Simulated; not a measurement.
# C3H9ClS3Zr: one molecule under many settings

Aim: run C3H9ClS3Zr under a spread of inputs, and see what each costs and gives.

Method: the settings change from run to run; program: unnamed code, Gaussian basis.

### Step 1. The relaxed structure

The geometry comes from an earlier relaxation with PBE0-D4 in a triple-zeta def2 set; it is a stationary point, not always the lowest conformer. Zr takes a core potential in def2 sets; no spin-orbit term is included.

SMILES `C[S][Zr]([Cl])([S]C)[S]C`, 17 atoms, charge 0, spin multiplicity 1.

Atoms are counted from 1 here; the program's logs count them from 0.

Bond lengths: C1–S2 1.827 Å, C1–H9 1.089 Å, C1–H10 1.097 Å, C1–H11 1.089 Å, S2–Zr3 2.410 Å, Zr3–Cl4 2.361 Å, Zr3–S5 2.391 Å, Zr3–S7 2.409 Å, S5–C6 1.826 Å, C6–H12 1.089 Å, C6–H13 1.089 Å, C6–H14 1.098 Å, S7–C8 1.824 Å, C8–H15 1.089 Å, C8–H16 1.089 Å, C8–H17 1.090 Å. Angles: S2–C1–H9 109.4°, S2–C1–H10 113.4°, S2–C1–H11 108.5°, H9–C1–H10 108.1°, H9–C1–H11 110.1°, H10–C1–H11 107.4°, C1–S2–Zr3 90.8°, S2–Zr3–Cl4 112.6°, S2–Zr3–S5 105.3°, S2–Zr3–S7 108.8°, Cl4–Zr3–S5 112.7°, Cl4–Zr3–S7 110.5°, S5–Zr3–S7 106.6°, Zr3–S5–C6 90.1°, S5–C6–H12 108.7°, S5–C6–H13 109.1°, S5–C6–H14 113.6°, H12–C6–H13 110.4° and more.

### Step 2. revPBE/cc-pVTZ-DK

This run has atoms shaken by 0.15 Å, finite nuclei, high accuracy, the search for lower states set to off.

The input, in.yaml:

```yaml
crystal:
  periodic: [false, false, false]
  atoms:
    - {symbol: C, position_ang: [-2.346913, -0.597529, 1.206683]}
    - {symbol: S, position_ang: [-1.412348, -0.167844, -0.229975]}
    - {symbol: Zr, position_ang: [0.345953, 0.606752, 0.197661]}
    - {symbol: Cl, position_ang: [-0.303206, 2.480522, 1.729114]}
    - {symbol: S, position_ang: [1.635137, 1.475858, -1.576708]}
    - {symbol: C, position_ang: [0.115978, 2.713485, -2.165206]}
    - {symbol: S, position_ang: [2.155789, -1.033587, 1.528107]}
    - {symbol: C, position_ang: [1.820557, -2.675472, 0.248920]}
    - {symbol: H, position_ang: [-2.865995, 0.024433, 1.586114]}
    - {symbol: H, position_ang: [-1.177660, -0.408422, 2.009571]}
    - {symbol: H, position_ang: [-2.330919, -1.723497, 1.490797]}
    - {symbol: H, position_ang: [-0.382207, 2.244891, -2.826747]}
    - {symbol: H, position_ang: [0.140528, 3.686688, -2.179323]}
    - {symbol: H, position_ang: [-0.695377, 2.518714, -1.168178]}
    - {symbol: H, position_ang: [2.528429, -2.948792, -0.384149]}
    - {symbol: H, position_ang: [0.678046, -2.454881, -0.018882]}
    - {symbol: H, position_ang: [1.559400, -3.394143, 1.293156]}
basis:
  gaussian: {orbitals: cc-pVTZ-DK, nuclear_model: gaussian}
hamiltonian: {xc: {name: revPBE}}
accuracy: high
scf: {lower_state_search: off}
output: {forces: true}
```

Run with:

```bash
$ dft run in.yaml --threads 4 --pin off --events-out ev --progress --plain --max-ram 46080MiB --backend cuda --devices 0, --max-vram 37GiB
```

The log of the run (excerpt; [...] marks lines left out):

```text
Functional definition: revPBE
  name "revPBE"
  cite "Zhang & Yang, Phys. Rev. Lett. 80, 890 (1998) doi:10.1103/PhysRevLett.80.890"
  cite "Perdew, Burke & Ernzerhof, Phys. Rev. Lett. 77, 3865 (1996) doi:10.1103/PhysRevLett.77.3865"
[...]
7723 factors; integrals over basis functions are off by at most 3.0e-8 eV
[...]
mean field -146317.17155372 eV, -5377.0568772583 hartree, gradient 9.4e-8 eV, S^2 0.000000; 0 other end points of the search recorded, 0 dependent functions left out
[...]
reference -146317.17156409 eV, -5377.0568776394 hartree; 66, 66 occupied and 363, 363 virtual orbitals, 7723 factors
Total energy: -146317.17156409 eV, -5377.0568776394 hartree
Relativity: scalar
Atom 0 at    -2.346913    -0.597529     1.206683 Å, force    11.797479    -9.787966    -0.722899 eV/Å
Atom 1 at    -1.412348    -0.167844    -0.229975 Å, force   -12.364012    -5.199424    -5.243302 eV/Å
Atom 2 at     0.345953     0.606752     0.197661 Å, force    12.456963     5.316681     5.935823 eV/Å
Atom 3 at    -0.303206     2.480522     1.729114 Å, force     0.281241    -0.698471    -0.543989 eV/Å
Atom 4 at     1.635137     1.475858    -1.576708 Å, force    -0.585362     1.909839    -1.975546 eV/Å
Atom 5 at     0.115978     2.713485    -2.165206 Å, force     1.064949    -4.701230     8.801962 eV/Å
Atom 6 at     2.155789    -1.033587     1.528107 Å, force    -1.120443    -0.256279    -2.347781 eV/Å
Atom 7 at     1.820557    -2.675472     0.248920 Å, force    -7.390728     1.455262     8.267643 eV/Å
Atom 8 at    -2.865995     0.024433     1.586114 Å, force    -7.546263     8.066691     4.544185 eV/Å
Atom 9 at    -1.177660    -0.408422     2.009571 Å, force    -2.957301    -0.407795    -1.047019 eV/Å
Atom 10 at    -2.330919    -1.723497     1.490797 Å, force    -0.890251     1.781152    -0.925762 eV/Å
Atom 11 at    -0.382207     2.244891    -2.826747 Å, force    -3.110103    -3.237962    -5.469419 eV/Å
Atom 12 at     0.140528     3.686688    -2.179323 Å, force     1.312521     5.481667    -0.228948 eV/Å
Atom 13 at    -0.695377     2.518714    -1.168178 Å, force     1.822141     0.690733    -2.253858 eV/Å
Atom 14 at     2.528429    -2.948792    -0.384149 Å, force     3.210790    -1.056009    -2.936455 eV/Å
Atom 15 at     0.678046    -2.454881    -0.018882 Å, force     2.693549    -0.631220    -0.483878 eV/Å
Atom 16 at     1.559400    -3.394143     1.293156 Å, force     1.324831     1.274331    -3.370758 eV/Å
Dipole moment:    -0.935548    -0.389264    -0.466810 e Å
Checks for a lower state left out: stability, starts, cluster_reference, orbital_swaps, neighbouring_geometries, increment
```

It took 23 s on 1 × H100 (card shared with other runs) with 4 threads of AMD EPYC 7R13, shared host; peak host memory 1.9 GiB.

Largest force 15.346 eV/Å, dipole 5.36 D.

### Step 3. wB97/STO-3G

This run has multiplicity 3, coordinates scaled by 1.12, the search for lower states set to full.

The input, in.yaml:

```yaml
crystal:
  periodic: [false, false, false]
  atoms:
    - {symbol: C, position_ang: [-2.325924, -0.770305, 1.428248]}
    - {symbol: S, position_ang: [-1.729160, -0.552636, -0.517069]}
    - {symbol: Zr, position_ang: [0.506422, 0.735924, 0.273217]}
    - {symbol: Cl, position_ang: [-0.004834, 2.752592, 1.905364]}
    - {symbol: S, position_ang: [1.710988, 1.515119, -1.988471]}
    - {symbol: C, position_ang: [0.199203, 2.847300, -2.340199]}
    - {symbol: S, position_ang: [2.159195, -1.038985, 1.455584]}
    - {symbol: C, position_ang: [1.836086, -2.825573, 0.520024]}
    - {symbol: H, position_ang: [-3.324271, -0.097988, 1.622492]}
    - {symbol: H, position_ang: [-1.471684, -0.427315, 2.241971]}
    - {symbol: H, position_ang: [-2.567531, -1.949047, 1.628968]}
    - {symbol: H, position_ang: [-0.287673, 2.605451, -3.431905]}
    - {symbol: H, position_ang: [0.652229, 3.979131, -2.318272]}
    - {symbol: H, position_ang: [-0.709964, 2.788347, -1.514041]}
    - {symbol: H, position_ang: [2.798168, -3.070120, -0.188694]}
    - {symbol: H, position_ang: [0.822267, -2.805934, -0.156828]}
    - {symbol: H, position_ang: [1.736482, -3.685975, 1.379609]}
basis:
  gaussian: {orbitals: STO-3G}
magnetization: {spin_polarized: true, initial_magnetization: 2}
hamiltonian: {xc: {name: wB97}}
scf: {lower_state_search: full}
output: {forces: true}
```

Run with:

```bash
$ dft run in.yaml --threads 4 --pin off --events-out ev --progress --plain --max-ram 46080MiB --backend cpu
```

The log of the run (excerpt; [...] marks lines left out):

```text
Functional definition: wB97
  name "wB97"
  cite "Chai & Head-Gordon, J. Chem. Phys. 128, 084106 (2008) doi:10.1063/1.2834918"
  cite "Becke, J. Chem. Phys. 107, 8554 (1997) doi:10.1063/1.475007"
[...]
  # The coefficients of nought are those of the uniform gas.
[...]
      + integral(e_c_pw_opposite_spin*poly(b97_u_opposite, 1, cos1, cos2, cos3, cos4))
1054 factors; integrals over basis functions are off by at most 3.4e-5 eV
439 factors; integrals over basis functions are off by at most 4.0e-6 eV
[...]
mean field -143128.22783274 eV, -5259.8653570559 hartree, gradient 5.5e-7 eV, S^2 2.004889; 10 other end points of the search recorded, 0 dependent functions left out
[...]
reference -143128.22782289 eV, -5259.8653566939 hartree; 67, 65 occupied and 20, 22 virtual orbitals, 1054 factors
Total energy: -143128.22782289 eV, -5259.8653566939 hartree
[...]
Atom 7 at     1.836086    -2.825573     0.520024 Å, force     0.118499    -0.027073     0.007248 eV/Å
Atom 8 at    -3.324271    -0.097988     1.622492 Å, force     3.038141    -2.115545    -0.543490 eV/Å
Atom 9 at    -1.471684    -0.427315     2.241971 Å, force    -2.529088    -0.940242    -2.504104 eV/Å
Atom 10 at    -2.567531    -1.949047     1.628968 Å, force     0.630366     3.587071    -0.558861 eV/Å
Atom 11 at    -0.287673     2.605451    -3.431905 Å, force     1.501153     0.842374     3.271248 eV/Å
Atom 12 at     0.652229     3.979131    -2.318272 Å, force    -1.410399    -3.425060    -0.147780 eV/Å
Atom 13 at    -0.709964     2.788347    -1.514041 Å, force     2.831370     0.092936    -2.404805 eV/Å
Atom 14 at     2.798168    -3.070120    -0.188694 Å, force    -2.833862     0.892812     2.203287 eV/Å
Atom 15 at     0.822267    -2.805934    -0.156828 Å, force     3.021511     0.206501     2.093041 eV/Å
Atom 16 at     1.736482    -3.685975     1.379609 Å, force     0.360694     2.745692    -2.497869 eV/Å
Dipole moment:     0.713389    -1.629194     0.185885 e Å
```

Run time: 49 s. Hardware: 4 threads of AMD EPYC 7R13, shared host.

Largest force 6.419 eV/Å, dipole 8.59 D, ⟨S²⟩ 2.005.

### Step 4. PBE0/ANO-RCC-VTZP

Options: a point charge of -1.00 e beside it, D3(BJ) with three-body dispersion.

The input, in.yaml:

```yaml
crystal:
  periodic: [false, false, false]
  atoms:
    - {symbol: C, position_ang: [-2.076718, -0.687773, 1.275222]}
    - {symbol: S, position_ang: [-1.543893, -0.493425, -0.461668]}
    - {symbol: Zr, position_ang: [0.452163, 0.657075, 0.243943]}
    - {symbol: Cl, position_ang: [-0.004316, 2.457672, 1.701218]}
    - {symbol: S, position_ang: [1.527668, 1.352785, -1.775420]}
    - {symbol: C, position_ang: [0.177860, 2.542232, -2.089463]}
    - {symbol: S, position_ang: [1.927853, -0.927665, 1.299628]}
    - {symbol: C, position_ang: [1.639363, -2.522833, 0.464307]}
    - {symbol: H, position_ang: [-2.968099, -0.087489, 1.448653]}
    - {symbol: H, position_ang: [-1.314003, -0.381531, 2.001760]}
    - {symbol: H, position_ang: [-2.292438, -1.740221, 1.454436]}
    - {symbol: H, position_ang: [-0.256851, 2.326296, -3.064201]}
    - {symbol: H, position_ang: [0.582347, 3.552796, -2.069885]}
    - {symbol: H, position_ang: [-0.633897, 2.489596, -1.351822]}
    - {symbol: H, position_ang: [2.498364, -2.741178, -0.168476]}
    - {symbol: H, position_ang: [0.734167, -2.505298, -0.140025]}
    - {symbol: H, position_ang: [1.550430, -3.291049, 1.231794]}
basis:
  gaussian: {orbitals: ANO-RCC-VTZP, point_charges: [{charge: -1.00, position_ang: [5.344, 0.459, -0.867]}]}
hamiltonian: {xc: {name: PBE0}, dispersion: d3bjatm}
output: {forces: true}
```

Run with:

```bash
$ dft run in.yaml --threads 4 --pin off --events-out ev --progress --plain --max-ram 46080MiB --backend cuda --devices 0, --max-vram 37GiB
```

The log of the run (excerpt; [...] marks lines left out):

```text
Functional definition: PBE0
  name "PBE0"
  cite "Adamo & Barone, J. Chem. Phys. 110, 6158 (1999) doi:10.1063/1.478522"
  cite "Perdew, Burke & Ernzerhof, Phys. Rev. Lett. 77, 3865 (1996) doi:10.1103/PhysRevLett.77.3865"
  parent pbe
[...]
3359 factors; their error is unknown
[...]
mean field -146313.50546324 eV, -5376.9221509179 hartree, gradient 3.2e-5 eV, S^2 0.000000; 0 other end points of the search recorded, 0 dependent functions left out
[...]
reference -146313.50553274 eV, -5376.9221534721 hartree; 66, 66 occupied and 354, 354 virtual orbitals, 3359 factors
Total energy: -146314.10938795 eV, -5376.9443447418 hartree
Relativity: scalar
Atom 0 at    -2.076718    -0.687773     1.275222 Å, force    -0.027693    -0.019282     0.049970 eV/Å
Atom 1 at    -1.543893    -0.493425    -0.461668 Å, force    -0.215212    -0.085788    -0.087271 eV/Å
[...]
Atom 7 at     1.639363    -2.522833     0.464307 Å, force    -0.006524    -0.014213    -0.039988 eV/Å
Atom 8 at    -2.968099    -0.087489     1.448653 Å, force     0.008708    -0.015227     0.012224 eV/Å
Atom 9 at    -1.314003    -0.381531     2.001760 Å, force    -0.016387    -0.019024    -0.049203 eV/Å
Atom 10 at    -2.292438    -1.740221     1.454436 Å, force     0.000687     0.023232     0.017535 eV/Å
Atom 11 at    -0.256851     2.326296    -3.064201 Å, force    -0.018128     0.034092     0.007045 eV/Å
Atom 12 at     0.582347     3.552796    -2.069885 Å, force     0.001137    -0.010435    -0.003845 eV/Å
Atom 13 at    -0.633897     2.489596    -1.351822 Å, force    -0.024527     0.040296    -0.024704 eV/Å
Atom 14 at     2.498364    -2.741178    -0.168476 Å, force     0.022717     0.095742     0.022662 eV/Å
Atom 15 at     0.734167    -2.505298    -0.140025 Å, force     0.015948    -0.009335     0.012571 eV/Å
Atom 16 at     1.550430    -3.291049     1.231794 Å, force    -0.011236     0.010144    -0.009471 eV/Å
Dipole moment:     0.371487    -0.271147    -0.246980 e Å
```

It took 11 s on 1 × H100 (card shared with other runs) with 4 threads of AMD EPYC 7R13, shared host; peak host memory 1.9 GiB.

Largest force 0.819 eV/Å, dipole 2.51 D.

### Step 5. wPBEh/def2-SVPD

Options: relativity set to none.

Changes to in.yaml since step 4:

```diff
@@ -21,4 +21,4 @@
 basis:
-  gaussian: {orbitals: ANO-RCC-VTZP, point_charges: [{charge: -1.00, position_ang: [5.344, 0.459, -0.867]}]}
-hamiltonian: {xc: {name: PBE0}, dispersion: d3bjatm}
+  gaussian: {orbitals: def2-SVPD}
+hamiltonian: {xc: {name: wPBEh}, pseudopotentials: {relativity: none}}
 output: {forces: true}
```

Launched as before.

The log of the run (excerpt; [...] marks lines left out):

```text
Functional definition: wPBEh
  name "wPBEh"
  cite "Heyd, Scuseria & Ernzerhof, J. Chem. Phys. 118, 8207 (2003) doi:10.1063/1.1564060"
  cite "Krukau, Vydrov, Izmaylov & Scuseria, J. Chem. Phys. 125, 224106 (2006) doi:10.1063/1.2404663"
  cite "Heyd & Scuseria, J. Chem. Phys. 120, 7274 (2004) doi:10.1063/1.1668634"
  cite "Ernzerhof & Perdew, J. Chem. Phys. 109, 3313 (1998) doi:10.1063/1.476928"
  cite "Perdew, Burke & Ernzerhof, Phys. Rev. Lett. 77, 3865 (1996) doi:10.1103/PhysRevLett.77.3865"
  parent pbe
[...]
2616 factors; integrals over basis functions are off by at most 1.1e-3 eV
297 factors; integrals over basis functions are off by at most 3.9e-7 eV
[...]
mean field -49539.84015999 eV, -1820.5555465700 hartree, gradient 1.2e-5 eV, S^2 0.000000; 0 other end points of the search recorded, 0 dependent functions left out
[...]
Atom 7 at     1.639363    -2.522833     0.464307 Å, force     0.043580     0.110204     0.079187 eV/Å
Atom 8 at    -2.968099    -0.087489     1.448653 Å, force    -0.220767     0.148115     0.069076 eV/Å
Atom 9 at    -1.314003    -0.381531     2.001760 Å, force     0.160332     0.065822     0.180394 eV/Å
Atom 10 at    -2.292438    -1.740221     1.454436 Å, force    -0.047475    -0.252086     0.068840 eV/Å
Atom 11 at    -0.256851     2.326296    -3.064201 Å, force    -0.132239    -0.043070    -0.233120 eV/Å
Atom 12 at     0.582347     3.552796    -2.069885 Å, force     0.075054     0.261464     0.009666 eV/Å
Atom 13 at    -0.633897     2.489596    -1.351822 Å, force    -0.193868     0.000699     0.159240 eV/Å
Atom 14 at     2.498364    -2.741178    -0.168476 Å, force     0.202249    -0.073627    -0.165909 eV/Å
Atom 15 at     0.734167    -2.505298    -0.140025 Å, force    -0.230873    -0.013583    -0.157355 eV/Å
Atom 16 at     1.550430    -3.291049     1.231794 Å, force    -0.030442    -0.199945     0.172008 eV/Å
Dipole moment:    -0.334945    -0.287236    -0.113540 e Å
```

Run time: 3.1 s. Hardware: 1 × H100 (card shared with other runs) with 4 threads of AMD EPYC 7R13, shared host.

Largest force 0.280 eV/Å, dipole 2.19 D.

### Step 6. B2PLYP/def2-TZVPP

Set apart from the defaults: charge -1, multiplicity 2, coordinates scaled by 0.92, a point charge of 1.00 e beside it.

The input, in.yaml:

```yaml
crystal:
  periodic: [false, false, false]
  atoms:
    - {symbol: C, position_ang: [-1.910580, -0.632751, 1.173204]}
    - {symbol: S, position_ang: [-1.420381, -0.453951, -0.424735]}
    - {symbol: Zr, position_ang: [0.415990, 0.604509, 0.224428]}
    - {symbol: Cl, position_ang: [-0.003971, 2.261058, 1.565120]}
    - {symbol: S, position_ang: [1.405454, 1.244562, -1.633387]}
    - {symbol: C, position_ang: [0.163631, 2.338853, -1.922306]}
    - {symbol: S, position_ang: [1.773624, -0.853452, 1.195658]}
    - {symbol: C, position_ang: [1.508214, -2.321006, 0.427163]}
    - {symbol: H, position_ang: [-2.730651, -0.080490, 1.332761]}
    - {symbol: H, position_ang: [-1.208883, -0.351008, 1.841619]}
    - {symbol: H, position_ang: [-2.109043, -1.601003, 1.338081]}
    - {symbol: H, position_ang: [-0.236303, 2.140192, -2.819065]}
    - {symbol: H, position_ang: [0.535760, 3.268572, -1.904294]}
    - {symbol: H, position_ang: [-0.583185, 2.290428, -1.243676]}
    - {symbol: H, position_ang: [2.298495, -2.521884, -0.154998]}
    - {symbol: H, position_ang: [0.675434, -2.304874, -0.128823]}
    - {symbol: H, position_ang: [1.426396, -3.027765, 1.133250]}
basis:
  gaussian: {orbitals: def2-TZVPP, point_charges: [{charge: 1.00, position_ang: [5.053, -0.022, -0.650]}]}
total_charge: -1
magnetization: {spin_polarized: true, initial_magnetization: 1}
hamiltonian: {xc: {name: B2PLYP}}
output: {forces: true}
```

Launched as before.

The log of the run (excerpt; [...] marks lines left out):

```text
Functional definition: B2PLYP
  name "B2PLYP"
  cite "Grimme, J. Chem. Phys. 124, 034108 (2006) doi:10.1063/1.2148954"
  cite "Becke, Phys. Rev. A 38, 3098 (1988) doi:10.1103/PhysRevA.38.3098"
  cite "Lee, Yang & Parr, Phys. Rev. B 37, 785 (1988) doi:10.1103/PhysRevB.37.785"
[...]
2571 factors; integrals over basis functions are off by at most 8.3e-4 eV
[...]
a density is far from that of the atoms, so the factors are made again for it
2664 factors; integrals over basis functions are off by at most 8.3e-4 eV
[...]
mean field -49541.82620166 eV, -1820.6285322550 hartree, gradient 2.8e-6 eV, S^2 0.750344; 5 other end points of the search recorded, 0 dependent functions left out
23 core orbitals not correlated: weight in the atoms' cores, before any rotation towards them, 1.000 or more for the frozen orbitals, at most 0.000 for the correlated occupied ones
[...]
Atom 7 at     1.508214    -2.321006     0.427163 Å, force    -0.024751    -0.122643    -0.061518 eV/Å
Atom 8 at    -2.730651    -0.080490     1.332761 Å, force    -3.085671     2.029324     0.820240 eV/Å
Atom 9 at    -1.208883    -0.351008     1.841619 Å, force     2.302411     0.958549     2.581049 eV/Å
Atom 10 at    -2.109043    -1.601003     1.338081 Å, force    -0.812009    -3.569155     0.831142 eV/Å
Atom 11 at    -0.236303     2.140192    -2.819065 Å, force    -1.642816    -0.576108    -3.320621 eV/Å
Atom 12 at     0.535760     3.268572    -1.904294 Å, force     1.216984     3.577311     0.030316 eV/Å
Atom 13 at    -0.583185     2.290428    -1.243676 Å, force    -2.754000     0.021603     2.290165 eV/Å
Atom 14 at     2.298495    -2.521884    -0.154998 Å, force     2.902917    -0.925022    -2.280434 eV/Å
Atom 15 at     0.675434    -2.304874    -0.128823 Å, force    -2.924366    -0.118371    -2.128825 eV/Å
Atom 16 at     1.426396    -3.027765     1.133250 Å, force    -0.340642    -2.817884     2.462174 eV/Å
Dipole moment:    -3.089879    -0.040363     0.380200 e Å
```

Wall time 26 s (1 × H100 (card shared with other runs) with 4 threads of AMD EPYC 7R13, shared host); peak host memory 3.8 GiB.

Largest force 6.109 eV/Å, ⟨S²⟩ 0.750.

### Step 7. SVWN5/def2-mTZVP

Set apart from the defaults: coordinates scaled by 1.12.

The input, in.yaml:

```yaml
crystal:
  periodic: [false, false, false]
  atoms:
    - {symbol: C, position_ang: [-2.325924, -0.770305, 1.428248]}
    - {symbol: S, position_ang: [-1.729160, -0.552636, -0.517069]}
    - {symbol: Zr, position_ang: [0.506422, 0.735924, 0.273217]}
    - {symbol: Cl, position_ang: [-0.004834, 2.752592, 1.905364]}
    - {symbol: S, position_ang: [1.710988, 1.515119, -1.988471]}
    - {symbol: C, position_ang: [0.199203, 2.847300, -2.340199]}
    - {symbol: S, position_ang: [2.159195, -1.038985, 1.455584]}
    - {symbol: C, position_ang: [1.836086, -2.825573, 0.520024]}
    - {symbol: H, position_ang: [-3.324271, -0.097988, 1.622492]}
    - {symbol: H, position_ang: [-1.471684, -0.427315, 2.241971]}
    - {symbol: H, position_ang: [-2.567531, -1.949047, 1.628968]}
    - {symbol: H, position_ang: [-0.287673, 2.605451, -3.431905]}
    - {symbol: H, position_ang: [0.652229, 3.979131, -2.318272]}
    - {symbol: H, position_ang: [-0.709964, 2.788347, -1.514041]}
    - {symbol: H, position_ang: [2.798168, -3.070120, -0.188694]}
    - {symbol: H, position_ang: [0.822267, -2.805934, -0.156828]}
    - {symbol: H, position_ang: [1.736482, -3.685975, 1.379609]}
basis:
  gaussian: {orbitals: def2-mTZVP}
hamiltonian: {xc: {name: SVWN5}}
```

Run with:

```bash
$ dft run in.yaml --threads 4 --pin off --events-out ev --progress --plain --max-ram 46080MiB --backend cpu
```

The log of the run:

```text
Functional definition: SVWN5
  name "SVWN5"
  cite "Dirac, Proc. Camb. Phil. Soc. 26, 376 (1930) doi:10.1017/S0305004100016108"
  cite "Slater, Phys. Rev. 81, 385 (1951) doi:10.1103/PhysRev.81.385"
  cite "Vosko, Wilk & Nusair, Can. J. Phys. 58, 1200 (1980) doi:10.1139/p80-159"
  exchange = slater_x
  correlation = vwn5_c
2176 factors; their error is unknown
mean field evaluation 1: about -49366.5860 eV, gradient 8.5e1 eV
mean field evaluation 2: about -49037.5931 eV, gradient 3.4e2 eV
mean field evaluation 4: about -49307.0139 eV, gradient 1.8e2 eV
mean field evaluation 8: about -49384.8790 eV, gradient 4.3e-1 eV
mean field -49384.87944061 eV, -1814.8608451687 hartree, gradient 1.9e-5 eV, S^2 0.000000; 0 other end points of the search recorded, 0 dependent functions left out
reference -49384.87950858 eV, -1814.8608476666 hartree; 52, 52 occupied and 153, 153 virtual orbitals, 2176 factors
Total energy: -49384.87950858 eV, -1814.8608476666 hartree
```

It took 2 s on 4 threads of AMD EPYC 7R13, shared host.

(Continued in part 2 of 2.)
